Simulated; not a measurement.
**MoS2: structure and electronic properties**

The task, for MoS2: relax cell and atoms, compute bands, density of states and charges and locate the band edges and the effective masses.

Computed with an electronic-structure code (DFT PBEsol, scalar-relativistic, plane waves, PAW, unless a step's input says otherwise).

**1. The system as given**

Symmetry: P6_3/mmc, No. 194, hexagonal system. The conventional cell has a = 3.169 Å, b = 3.169 Å, c = 12.324 Å, α = 90.00°, β = 90.00°, γ = 120.00°. Around Mo (site symmetry -6m2) lie 6 S at 2.41 Å. S (site symmetry 3m) is surrounded by 3 Mo at 2.41 Å.

Structure file:

```cif
data_structure
_symmetry_space_group_name_H-M 'P 1'
_symmetry_Int_Tables_number 1
_cell_length_a 3.1690
_cell_length_b 3.1690
_cell_length_c 12.3240
_cell_angle_alpha 90.000
_cell_angle_beta 90.000
_cell_angle_gamma 120.000
_cell_volume 107.18
loop_
_atom_site_label
_atom_site_type_symbol
_atom_site_fract_x
_atom_site_fract_y
_atom_site_fract_z
_atom_site_occupancy
Mo1 Mo 0.33333 0.66667 0.25000 1
Mo2 Mo 0.66667 0.33333 0.75000 1
S1 S 0.33333 0.66667 0.62300 1
S2 S 0.66667 0.33333 0.12300 1
S3 S 0.33333 0.66667 0.87700 1
S4 S 0.66667 0.33333 0.37700 1
```

The structure comes from the Crystallography Open Database.

(A quick probe on a coarse mesh, which set the mesh and smearing, is not shown.)

**3. Full relaxation**

File input.yaml:

```yaml
crystal:
  lattice:
    - [3.169, 0.0, 0.0]
    - [-1.5845, 2.7444345046, 0.0]
    - [0.0, 0.0, 12.324]
  atoms:
    - { symbol: Mo, position: [0.3333333333, 0.6666666667, 0.25] }
    - { symbol: Mo, position: [0.6666666667, 0.3333333333, 0.75] }
    - { symbol: S, position: [0.3333333333, 0.6666666667, 0.623] }
    - { symbol: S, position: [0.6666666667, 0.3333333333, 0.123] }
    - { symbol: S, position: [0.3333333333, 0.6666666667, 0.877] }
    - { symbol: S, position: [0.6666666667, 0.3333333333, 0.377] }
basis:
  ecutwfc: 420
kpoints:
  mp_grid: { grid: [12, 12, 4] }
hamiltonian:
  xc: pbesol
scf:
  occupations: { method: gaussian, width: 0.02 }
output:
  forces: true
  stress: true
  eigenvalues: true
relax:
  adjacent_minimum: "off"
  f_tol: 0.005
  max_steps: 80
  cell: { stress_tol: 0.05 }
```

Started as:

```bash
$ dft run input.yaml --threads 2 --pin off --max-ram 5120MiB --backend cpu --events-out ev --progress --plain --runs-dir out
```

Further runs follow: static run: bands, density of states and charges; seeking the band edges over the whole zone; eigenvalues a small step from each edge.

Q: Predict the outcome of this session. Wanted: relaxed cell; volume; formation energy; gap; Bader charges; gap over the zone; valence top, conduction bottom; hole masses; electron masses.

As calculated:

| quantity | value |
| --- | --- |
| relaxed cell | a = 3.141 Å, b = 3.141 Å, c = 12.579 Å, α = 90.00°, β = 90.00°, γ = 120.00° |
| space group (0.01 Å) | P6_3/mmc (No. 194) |
| volume | 17.92 Å³/atom |
| formation energy (elements from runs with the same settings, not shown) | -0.97 eV/atom |
| gap | 0.98 eV, indirect on the path |
| Bader charges | Mo +1.19, S -0.59 e |
| gap over the zone | 0.97 eV, indirect |
| valence top, conduction bottom (fractional k) | (0.000, 0.000, 0.000), (0.177, 0.177, 0.000) |
| hole masses | 0.84 to 0.84 m0 along the directions sampled |
| electron masses | 0.55 to 0.68 m0 along the directions sampled |

The volume hardly moved (+0.3 %). The shape changed too: the edges of the input's cell moved by -0.9, -0.9, +2.1 %. A measured lattice constant c of MoS2 is 12.32 Å (quoted in “Pressure coefficients for direct optical transitions in MoS2, MoSe2, WS2, and WSe2 crystals and semiconductor to metal transitions”, 2016, pmc:4877596); the calculated 12.579 Å misses it by +2.1 %. That is the cell relaxed with PBEsol, without thermal expansion or zero-point motion. It has a gap of 0.98 eV, with the valence top at Γ and the conduction bottom between K and Γ on the path. Of the projected weight, the top eV of the valence band is Mo 4d (63 %) and S 3p (34 %), and the lowest eV of the conduction band Mo 4d (67 %) and S 3p (31 %). Measured gap of MoS2: 1.3 eV (indirect; 300 K; “Multiwavelength excitation Raman Scattering Analysis of bulk and 2 dimensional MoS2: Vibrational properties of atomically thin MoS2 layers”, 2015, arxiv:1506.03228). This calculation gives 0.98 eV (-0.32 eV). It is a Kohn-Sham gap, without temperature or zero-point motion. Semilocal functionals usually fall short of measured gaps. Bader charges reach 1.2 e, yet ELF peaks on the S–Mo line (0.86): the bond is polar, with a covalent part. The curvatures give 0.55 to 0.68 m0 for electrons and 0.84 m0 for holes. These cover the sampled directions only. Layers here are held mostly by dispersion, which this level lacks, so their spacing and the stiffness across them are unreliable there.

**Sources of the measured values.**

“Multiwavelength excitation Raman Scattering Analysis of bulk and 2 dimensional MoS2: Vibrational properties of atomically thin MoS2 layers”, 2015, arxiv:1506.03228 reports, for a bulk crystal of MoS2 at 300 K: band gap 1.3 eV (indirect).

“Pressure coefficients for direct optical transitions in MoS2, MoSe2, WS2, and WSe2 crystals and semiconductor to metal transitions”, 2016, pmc:4877596 quotes, for a bulk crystal of MoS2: lattice constant c 12.32 Å.

Time and hardware: 5 of the runs behind this (inputs of 6 atoms) took 5.1 to 42 s of wall time each (median 8.9 s), on 2 threads of Arm Neoverse V2. Among them: PBEsol single point (2 runs), 5.1 to 42 s each; PBEsol cell relaxation, 36 s. This isn't a like-for-like benchmark. The hosts were shared, so the times are rough. The program was a development build.
